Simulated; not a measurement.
**C4H2F4: single points with varied inputs**

Aim: run C4H2F4 under a spread of inputs, and see what each costs and gives.

Method: the settings change from run to run; program: unnamed code, Gaussian basis.

## (1) The molecule

An earlier PBE0-D4 in a triple-zeta def2 set relaxation fixed the geometry.

10 atoms, charge 0, spin multiplicity 1.

Atoms are counted from 1 here; the program's logs count them from 0.

Bond lengths: C1–C2 1.324 Å, C1–H9 1.079 Å, C1–H10 1.081 Å, C2–F3 1.336 Å, C2–C4 1.450 Å, C4–F5 1.337 Å, C4–C6 1.333 Å, C6–F7 1.307 Å, C6–F8 1.303 Å. Angles: C2–C1–H9 120.1°, C2–C1–H10 120.2°, H9–C1–H10 119.8°, C1–C2–F3 121.1°, C1–C2–C4 125.2°, F3–C2–C4 113.7°, C2–C4–F5 115.0°, C2–C4–C6 127.9°, F5–C4–C6 117.1°, C4–C6–F7 122.6°, C4–C6–F8 125.5°, F7–C6–F8 111.9°.

Coordinates:

```mol
C4H2F4
  3D, bonds by distance, orders not assigned

 10  9  0  0  0  0  0  0  0  0999 V2000
    1.4701    0.1674   -1.1850 C   0  0
    0.7145   -0.2634   -0.1863 C   0  0
    1.1348   -1.2354    0.6282 F   0  0
   -0.6057    0.2394    0.1390 C   0  0
   -1.0523    1.2127   -0.6608 F   0  0
   -1.4097   -0.1522    1.1277 C   0  0
   -2.5881    0.3756    1.3284 F   0  0
   -1.1393   -1.0827    1.9989 F   0  0
    1.1133    0.9539   -1.8325 H   0  0
    2.4453   -0.2665   -1.3548 H   0  0
  1  2  8  0
  2  3  8  0
  2  4  8  0
  4  5  8  0
  4  6  8  0
  6  7  8  0
  6  8  8  0
  1  9  8  0
  1 10  8  0
M  END
```

## (2) B97/x2c-TZVPPall

Options: atoms shaken by 0.08 Å, density fitting with def2-universal-jkfit.

Contents of in.yaml:

```yaml
crystal:
  periodic: [false, false, false]
  atoms:
    - {symbol: C, position_ang: [1.536548, 0.138130, -1.208697]}
    - {symbol: C, position_ang: [0.675379, -0.339951, -0.294875]}
    - {symbol: F, position_ang: [1.249553, -1.103890, 0.540266]}
    - {symbol: C, position_ang: [-0.720509, 0.293068, 0.112016]}
    - {symbol: F, position_ang: [-1.113983, 1.279188, -0.603677]}
    - {symbol: C, position_ang: [-1.389175, -0.163045, 1.206646]}
    - {symbol: F, position_ang: [-2.537873, 0.350363, 1.527502]}
    - {symbol: F, position_ang: [-1.131113, -1.137165, 1.943321]}
    - {symbol: H, position_ang: [0.990067, 1.002253, -1.780053]}
    - {symbol: H, position_ang: [2.507488, -0.305016, -1.654699]}
basis:
  gaussian: {orbitals: x2c-TZVPPall, fitting: {mean_field: def2-universal-jkfit}}
hamiltonian: {xc: {name: B97}}
```

The run is started by

```
dft run in.yaml --threads 4 --pin off --events-out ev --progress --plain --max-ram 11315MiB
```

Output:

```text
Functional definition: B97
  name "B97"
  cite "Becke, J. Chem. Phys. 107, 8554 (1997) doi:10.1063/1.475007"
  parameter cx = 0.1943
  parameter cx0 = 0.8094
  parameter cx1 = 0.5073
  parameter cx2 = 0.7481
  parameter css0 = 0.1737
  parameter css1 = 2.3487
  parameter css2 = -2.4868
  parameter cos0 = 0.9454
  parameter cos1 = 0.7471
  parameter cos2 = -4.5961
  exchange = spin_sum(e_x_unif_s*poly(b97_u_x, cx0, cx1, cx2)) + cx*exact_x
  correlation = spin_sum(e_c_pw_same_spin*poly(b97_u_same, css0, css1, css2))
      + integral(e_c_pw_opposite_spin*poly(b97_u_opposite, cos0, cos1, cos2))
644 factors; integrals over basis functions are off by at most 1.7e0 eV
mean field evaluation 1: about -15050.9004 eV, gradient 5.6e1 eV
mean field evaluation 2: about -15044.3294 eV, gradient 7.1e1 eV
mean field evaluation 4: about -15057.2158 eV, gradient 4.5e0 eV
mean field evaluation 8: about -15057.2530 eV, gradient 2.1e-1 eV
mean field evaluation 16: about -15057.2531 eV, gradient 2.7e-5 eV
mean field -15057.25311775 eV, -553.3438459047 hartree, gradient 2.7e-5 eV, S^2 0.000000; 0 other end points of the search recorded, 0 dependent functions left out
reference -15057.25313912 eV, -553.3438466897 hartree; 31, 31 occupied and 245, 245 virtual orbitals, 644 factors
Total energy: -15057.25313912 eV, -553.3438466897 hartree
Relativity: scalar
```

Run time: 6.5 s. Hardware: 4 threads of Arm Neoverse V2, shared host.

## (3) CCSD/6-31++G**

Set apart from the defaults: density fitting with cc-pVTZ-jkfit, 2 DIIS vectors.

Contents of in.yaml:

```yaml
crystal:
  periodic: [false, false, false]
  atoms:
    - {symbol: C, position_ang: [1.470068, 0.167439, -1.184976]}
    - {symbol: C, position_ang: [0.714451, -0.263378, -0.186314]}
    - {symbol: F, position_ang: [1.134780, -1.235429, 0.628151]}
    - {symbol: C, position_ang: [-0.605700, 0.239397, 0.138972]}
    - {symbol: F, position_ang: [-1.052324, 1.212678, -0.660835]}
    - {symbol: C, position_ang: [-1.409650, -0.152169, 1.127672]}
    - {symbol: F, position_ang: [-2.588081, 0.375601, 1.328401]}
    - {symbol: F, position_ang: [-1.139332, -1.082690, 1.998949]}
    - {symbol: H, position_ang: [1.113345, 0.953863, -1.832468]}
    - {symbol: H, position_ang: [2.445342, -0.266511, -1.354753]}
basis:
  gaussian: {orbitals: "6-31++G**", fitting: {mean_field: cc-pVTZ-jkfit}}
hamiltonian: {xc: {name: HF}}
correlation: {method: ccsd, diis_vectors: 2}
```

Launched as before.

Output:

```text
Functional definition: HF
  name "HF"
  cite "Fock, Z. Phys. 61, 126 (1930) doi:10.1007/BF01340294"
  parent pbe
  exchange = exact_x
  correlation = 0
692 factors; integrals over basis functions are off by at most 1.3e-1 eV
mean field evaluation 1: about -14970.4043 eV, gradient 4.5e1 eV
mean field evaluation 2: about -14973.9910 eV, gradient 2.6e1 eV
mean field evaluation 4: about -14975.2914 eV, gradient 1.5e0 eV
mean field evaluation 8: about -14975.3010 eV, gradient 1.5e-6 eV
mean field -14975.30100599 eV, -550.3321613464 hartree, gradient 1.5e-6 eV, S^2 0.000000; 0 other end points of the search recorded, 0 dependent functions left out; unrestricted orbitals would lower it
mean field evaluation 16: about -14975.3685 eV, gradient 8.8e-2 eV
8 core orbitals not correlated: weight in the atoms' cores, before any rotation towards them, 1.000 or more for the frozen orbitals, at most 0.000 for the correlated occupied ones
reference -14975.30100599 eV, -550.3321613464 hartree; 23, 23 occupied and 133, 133 virtual orbitals, 692 factors
second order -32.91469068 eV of doubles, -0.00000000 eV of singles
cycle   1  -32.55709965 eV  change    3.6e-1 eV  update   1.5e-1
cycle   2  -33.41375175 eV  change   -8.6e-1 eV  update   4.6e-2
cycle   3  -33.63586579 eV  change   -2.2e-1 eV  update   2.3e-2
cycle   4  -33.62922779 eV  change    6.6e-3 eV  update   5.5e-3
cycle   5  -33.63756905 eV  change   -8.3e-3 eV  update   2.3e-3
cycle   6  -33.63416289 eV  change    3.4e-3 eV  update   1.0e-3
cycle   7  -33.63347603 eV  change    6.9e-4 eV  update   3.6e-4
cycle   8  -33.63268403 eV  change    7.9e-4 eV  update   1.7e-4
cycle   9  -33.63242509 eV  change    2.6e-4 eV  update   8.6e-5
cycle  10  -33.63238404 eV  change    4.1e-5 eV  update   3.6e-5
cycle  11  -33.63233767 eV  change    4.6e-5 eV  update   2.2e-5
Total energy: -15008.93334366 eV, -551.5681269590 hartree
```

Run time: 26 s. Hardware: 4 threads of Arm Neoverse V2, shared host; peak memory 1.4 GiB.

T1 0.015.

## (4) HF/cc-pVTZ

Options: finite nuclei.

in.yaml, as its differences from that of step 3:

```diff
@@ -14,4 +14,3 @@
 basis:
-  gaussian: {orbitals: "6-31++G**", fitting: {mean_field: cc-pVTZ-jkfit}}
+  gaussian: {orbitals: cc-pVTZ, nuclear_model: gaussian}
 hamiltonian: {xc: {name: HF}}
-correlation: {method: ccsd, diis_vectors: 2}
```

Same command.

Output:

```text
Functional definition: HF
  name "HF"
  cite "Fock, Z. Phys. 61, 126 (1930) doi:10.1007/BF01340294"
  parent pbe
  exchange = exact_x
  correlation = 0
1728 factors; their error is unknown
mean field evaluation 1: about -14975.4566 eV, gradient 4.7e1 eV
mean field evaluation 2: about -14978.8937 eV, gradient 2.8e1 eV
mean field evaluation 4: about -14980.2569 eV, gradient 1.6e0 eV
mean field evaluation 8: about -14980.2665 eV, gradient 7.8e-2 eV
mean field -14980.42596514 eV, -550.5205001213 hartree, gradient 1.7e-5 eV, S^2 0.000000; 0 other end points of the search recorded, 0 dependent functions left out
reference -14980.42596514 eV, -550.5205001213 hartree; 31, 31 occupied and 237, 237 virtual orbitals, 1728 factors
Total energy: -14980.42596514 eV, -550.5205001213 hartree
```

Run time: 1.6 s. Hardware: 4 threads of Arm Neoverse V2, shared host; peak memory 0.58 GiB.

## (5) LC-wPBE/cc-pVTZ

Set apart from the defaults: unrestricted orbitals.

in.yaml, as its differences from that of step 4:

```diff
@@ -14,3 +14,4 @@
 basis:
-  gaussian: {orbitals: cc-pVTZ, nuclear_model: gaussian}
-hamiltonian: {xc: {name: HF}}
+  gaussian: {orbitals: cc-pVTZ}
+magnetization: {spin_polarized: true, initial_magnetization: 0}
+hamiltonian: {xc: {name: LC-wPBE}}
```

Same command.

Output:

```text
Functional definition: LC-wPBE
  name "LC-wPBE"
  cite "Vydrov & Scuseria, J. Chem. Phys. 125, 234109 (2006) doi:10.1063/1.2409292"
  cite "Heyd & Scuseria, J. Chem. Phys. 120, 7274 (2004) doi:10.1063/1.1668634"
  cite "Ernzerhof & Perdew, J. Chem. Phys. 109, 3313 (1998) doi:10.1063/1.476928"
  cite "Perdew, Burke & Ernzerhof, Phys. Rev. Lett. 77, 3865 (1996) doi:10.1103/PhysRevLett.77.3865"
  parent pbe
  parameter omega = 0.4/bohr
  exchange = pbe_x_sr(omega) + exact_x_lr(omega)
  correlation = pbe_c
1360 factors; their error is unknown
380 factors; integrals over basis functions are off by at most 2.3e-5 eV
mean field evaluation 1: about -15037.9240 eV, gradient 3.6e1 eV
mean field evaluation 2: about -15038.9184 eV, gradient 3.4e1 eV
mean field evaluation 4: about -15042.6199 eV, gradient 2.0e0 eV
mean field evaluation 8: about -15042.6434 eV, gradient 8.3e-2 eV
mean field evaluation 16: about -15042.5869 eV, gradient 3.5e-4 eV
mean field -15042.58689289 eV, -552.8048720822 hartree, gradient 3.2e-5 eV, S^2 0.000000; 1 other end points of the search recorded, 0 dependent functions left out
reference -15042.58689290 eV, -552.8048720823 hartree; 31, 31 occupied and 237, 237 virtual orbitals, 1360 factors
Total energy: -15042.58689290 eV, -552.8048720823 hartree
```

Wall time 13 s (4 threads of Arm Neoverse V2, shared host); peak memory 1.1 GiB.

⟨S²⟩ 0.000.

## (6) rPW86-PBE/x2c-TZVPPall

This run has atoms shaken by 0.03 Å.

Contents of in.yaml:

```yaml
crystal:
  periodic: [false, false, false]
  atoms:
    - {symbol: C, position_ang: [1.468408, 0.157271, -1.195911]}
    - {symbol: C, position_ang: [0.700538, -0.257800, -0.163343]}
    - {symbol: F, position_ang: [1.145882, -1.223446, 0.700952]}
    - {symbol: C, position_ang: [-0.584672, 0.243605, 0.127750]}
    - {symbol: F, position_ang: [-1.038425, 1.220689, -0.672852]}
    - {symbol: C, position_ang: [-1.453466, -0.141177, 1.119224]}
    - {symbol: F, position_ang: [-2.563872, 0.372215, 1.344634]}
    - {symbol: F, position_ang: [-1.170563, -1.108142, 2.013589]}
    - {symbol: H, position_ang: [1.099694, 0.942744, -1.804005]}
    - {symbol: H, position_ang: [2.453123, -0.318619, -1.358241]}
basis:
  gaussian: {orbitals: x2c-TZVPPall}
hamiltonian: {xc: {name: rPW86-PBE}}
```

The command is unchanged.

Output:

```text
Functional definition: rPW86-PBE
  name "rPW86-PBE"
  cite "Murray, Lee & Langreth, J. Chem. Theory Comput. 5, 2754 (2009) doi:10.1021/ct900365q"
  cite "Perdew, Burke & Ernzerhof, Phys. Rev. Lett. 77, 3865 (1996) doi:10.1103/PhysRevLett.77.3865"
  parent pbe
  exchange = rpw86_x
  correlation = pbe_c
1462 factors; their error is unknown
mean field evaluation 1: about -15078.6838 eV, gradient 7.3e1 eV
mean field evaluation 2: about -15051.4075 eV, gradient 1.1e2 eV
mean field evaluation 4: about -15090.1015 eV, gradient 1.2e1 eV
mean field evaluation 8: about -15090.4085 eV, gradient 2.1e-1 eV
mean field evaluation 16: about -15090.3698 eV, gradient 2.4e-3 eV
mean field -15090.36980037 eV, -554.5608615437 hartree, gradient 4.5e-6 eV, S^2 0.000000; 0 other end points of the search recorded, 0 dependent functions left out
reference -15090.36989397 eV, -554.5608649835 hartree; 31, 31 occupied and 245, 245 virtual orbitals, 1462 factors
Total energy: -15090.36989397 eV, -554.5608649835 hartree
Relativity: scalar
```

Run time: 6.5 s. Hardware: 4 threads of Arm Neoverse V2, shared host.

## (7) r2SCAN50/def2-SVP

Set apart from the defaults: charge +1, multiplicity 2, restricted open-shell orbitals, D4 dispersion.

Contents of in.yaml:

```yaml
crystal:
  periodic: [false, false, false]
  atoms:
    - {symbol: C, position_ang: [1.470068, 0.167439, -1.184976]}
    - {symbol: C, position_ang: [0.714451, -0.263378, -0.186314]}
    - {symbol: F, position_ang: [1.134780, -1.235429, 0.628151]}
    - {symbol: C, position_ang: [-0.605700, 0.239397, 0.138972]}
    - {symbol: F, position_ang: [-1.052324, 1.212678, -0.660835]}
    - {symbol: C, position_ang: [-1.409650, -0.152169, 1.127672]}
    - {symbol: F, position_ang: [-2.588081, 0.375601, 1.328401]}
    - {symbol: F, position_ang: [-1.139332, -1.082690, 1.998949]}
    - {symbol: H, position_ang: [1.113345, 0.953863, -1.832468]}
    - {symbol: H, position_ang: [2.445342, -0.266511, -1.354753]}
basis:
  gaussian: {orbitals: def2-SVP}
total_charge: 1
magnetization: {spin_polarized: false, initial_magnetization: 1}
hamiltonian: {xc: {name: r2SCAN50}, dispersion: d4}
output: {forces: true}
```

The command is unchanged.

Output:

```text
Functional definition: r2SCAN50
  name "r2SCAN50"
  cite "Bursch, Neugebauer, Ehlert & Grimme, J. Chem. Phys. 156, 134105 (2022) doi:10.1063/5.0086040"
  cite "Furness, Kaplan, Ning, Perdew & Sun, J. Phys. Chem. Lett. 11, 8208 (2020) doi:10.1021/acs.jpclett.0c02405"
  cite "Furness, Kaplan, Ning, Perdew & Sun, J. Phys. Chem. Lett. 11, 9248 (2020) doi:10.1021/acs.jpclett.0c03077"
  parent r2scan
  parameter a = 0.5
  parameter k0 = 0.174
  parameter k1 = 0.065
  parameter a1 = 4.9479
  exchange = (1 - a)*r2scan_x(k0 = k0, k1 = k1, a1 = a1) + a*exact_x
  correlation = r2scan_c
1208 factors; integrals over basis functions are off by at most 1.1e-3 eV
mean field evaluation 1: about -15009.3352 eV, gradient 5.1e1 eV
mean field evaluation 2: about -15009.4495 eV, gradient 5.1e1 eV
mean field evaluation 4: about -15013.6198 eV, gradient 8.6e0 eV
mean field evaluation 8: about -15013.8495 eV, gradient 7.6e-1 eV
mean field evaluation 16: about -15013.8556 eV, gradient 6.8e-3 eV
mean field evaluation 32: about -15013.7999 eV, gradient 1.4e0 eV
mean field -15013.85555495 eV, -551.7490148878 hartree, gradient 3.2e-5 eV, S^2 0.750000; 2 other end points of the search recorded, 0 dependent functions left out
the calculation of the forces begins
reference -15013.85555856 eV, -551.7490150202 hartree; 31, 30 occupied and 91, 92 virtual orbitals, 1208 factors
Total energy: -15013.91593373 eV, -551.7512337667 hartree
Atom 0 at     1.470068     0.167439    -1.184976 Å, force     1.167248     0.833485    -1.733195 eV/Å
Atom 1 at     0.714451    -0.263378    -0.186314 Å, force    -2.385745    -2.241485     4.149543 eV/Å
Atom 2 at     1.134780    -1.235429     0.628151 Å, force    -0.549041     1.592277    -1.427634 eV/Å
Atom 3 at    -0.605700     0.239397     0.138972 Å, force     2.472697     2.003717    -3.945597 eV/Å
Atom 4 at    -1.052324     1.212678    -0.660835 Å, force     0.499588    -1.500619     1.362012 eV/Å
Atom 5 at    -1.409650    -0.152169     1.127672 Å, force    -4.052322    -1.779435     4.762397 eV/Å
Atom 6 at    -2.588081     0.375601     1.328401 Å, force     3.001175    -1.096265    -0.791651 eV/Å
Atom 7 at    -1.139332    -1.082690     1.998949 Å, force    -0.258534     2.141392    -2.251735 eV/Å
Atom 8 at     1.113345     0.953863    -1.832468 Å, force    -0.059087     0.145062    -0.124315 eV/Å
Atom 9 at     2.445342    -0.266511    -1.354753 Å, force     0.164021    -0.098129     0.000176 eV/Å
Dipole moment:     0.643266     0.152398    -0.607729 e Å
```

Wall time 8.5 s (4 threads of Arm Neoverse V2, shared host).

Largest force 6.501 eV/Å.

## (8) wB97X/x2c-TZVPPall

This run has multiplicity 3, atoms shaken by 0.03 Å.

Contents of in.yaml:

```yaml
crystal:
  periodic: [false, false, false]
  atoms:
    - {symbol: C, position_ang: [1.468809, 0.164972, -1.218059]}
    - {symbol: C, position_ang: [0.733585, -0.240945, -0.172694]}
    - {symbol: F, position_ang: [1.061720, -1.243757, 0.627173]}
    - {symbol: C, position_ang: [-0.617113, 0.274947, 0.101512]}
    - {symbol: F, position_ang: [-1.063471, 1.179805, -0.674670]}
    - {symbol: C, position_ang: [-1.345859, -0.197104, 1.151795]}
    - {symbol: F, position_ang: [-2.610458, 0.391847, 1.351816]}
    - {symbol: F, position_ang: [-1.168872, -1.085147, 2.007052]}
    - {symbol: H, position_ang: [1.173675, 0.951747, -1.786830]}
    - {symbol: H, position_ang: [2.430880, -0.256317, -1.367492]}
basis:
  gaussian: {orbitals: x2c-TZVPPall}
magnetization: {spin_polarized: true, initial_magnetization: 2}
hamiltonian: {xc: {name: wB97X}}
output: {forces: true}
```

Launched as before.

Output:

```text
Functional definition: wB97X
  name "wB97X"
  cite "Chai & Head-Gordon, J. Chem. Phys. 128, 084106 (2008) doi:10.1063/1.2834918"
  cite "Becke, J. Chem. Phys. 107, 8554 (1997) doi:10.1063/1.475007"
  parameter omega = 0.3/bohr
  parameter cx = 0.157706
  parameter cx1 = 0.726479
  parameter cx2 = 1.04760
  parameter cx3 = -5.70635
  parameter cx4 = 13.2794
  parameter css1 = -4.33879
  parameter css2 = 18.2308
  parameter css3 = -31.7430
  parameter css4 = 17.2901
  parameter cos1 = 2.37031
  parameter cos2 = -11.3995
  parameter cos3 = 6.58405
  parameter cos4 = -3.78132
  # The coefficients of nought are those of the uniform gas.
  exchange = spin_sum(e_x_unif_sr(omega)*poly(b97_u_x, 1 - cx, cx1, cx2, cx3, cx4)) + cx*exact_x_sr(omega)
      + exact_x_lr(omega)
  correlation = spin_sum(e_c_pw_same_spin*poly(b97_u_same, 1, css1, css2, css3, css4))
      + integral(e_c_pw_opposite_spin*poly(b97_u_opposite, 1, cos1, cos2, cos3, cos4))
1462 factors; their error is unknown
306 factors; integrals over basis functions are off by at most 6.6e-6 eV
mean field evaluation 1: about -15049.5939 eV, gradient 3.9e1 eV
mean field evaluation 2: about -15047.9499 eV, gradient 4.5e1 eV
mean field evaluation 4: about -15056.0847 eV, gradient 2.8e0 eV
mean field evaluation 8: about -15056.1664 eV, gradient 3.1e-1 eV
mean field evaluation 16: about -15056.1868 eV, gradient 1.6e-2 eV
mean field evaluation 32: about -15056.1869 eV, gradient 3.8e-5 eV
mean field -15056.18685924 eV, -553.3046616272 hartree, gradient 2.3e-5 eV, S^2 2.012608; 2 other end points of the search recorded, 0 dependent functions left out
the calculation of the forces begins
reference -15056.18683504 eV, -553.3046607377 hartree; 32, 30 occupied and 244, 246 virtual orbitals, 1462 factors
Total energy: -15056.18683504 eV, -553.3046607377 hartree
Relativity: scalar
Atom 0 at     1.468809     0.164972    -1.218059 Å, force     2.663293    -1.139455    -0.622398 eV/Å
Atom 1 at     0.733585    -0.240945    -0.172694 Å, force    -6.935405     1.393699     2.603559 eV/Å
Atom 2 at     1.061720    -1.243757     0.627173 Å, force     0.966019    -0.677239     0.353715 eV/Å
Atom 3 at    -0.617113     0.274947     0.101512 Å, force     8.624776    -2.512543    -2.737946 eV/Å
Atom 4 at    -1.063471     1.179805    -0.674670 Å, force    -1.466750     1.762161    -1.030275 eV/Å
Atom 5 at    -1.345859    -0.197104     1.151795 Å, force    -6.861926     2.432919     2.090937 eV/Å
Atom 6 at    -2.610458     0.391847     1.351816 Å, force     1.992944    -0.710565    -0.495050 eV/Å
Atom 7 at    -1.168872    -1.085147     2.007052 Å, force     1.230936    -2.345041     1.624470 eV/Å
Atom 8 at     1.173675     0.951747    -1.786830 Å, force    -0.856676     2.089106    -1.547453 eV/Å
Atom 9 at     2.430880    -0.256317    -1.367492 Å, force     0.642788    -0.293043    -0.239557 eV/Å
Dipole moment:     0.184049     0.051604    -0.155746 e Å
```

It took 51 s on 4 threads of Arm Neoverse V2, shared host; peak memory 1.7 GiB.

Largest force 9.391 eV/Å, dipole 1.18 D, ⟨S²⟩ 2.013.

[end of part 1 of 2]
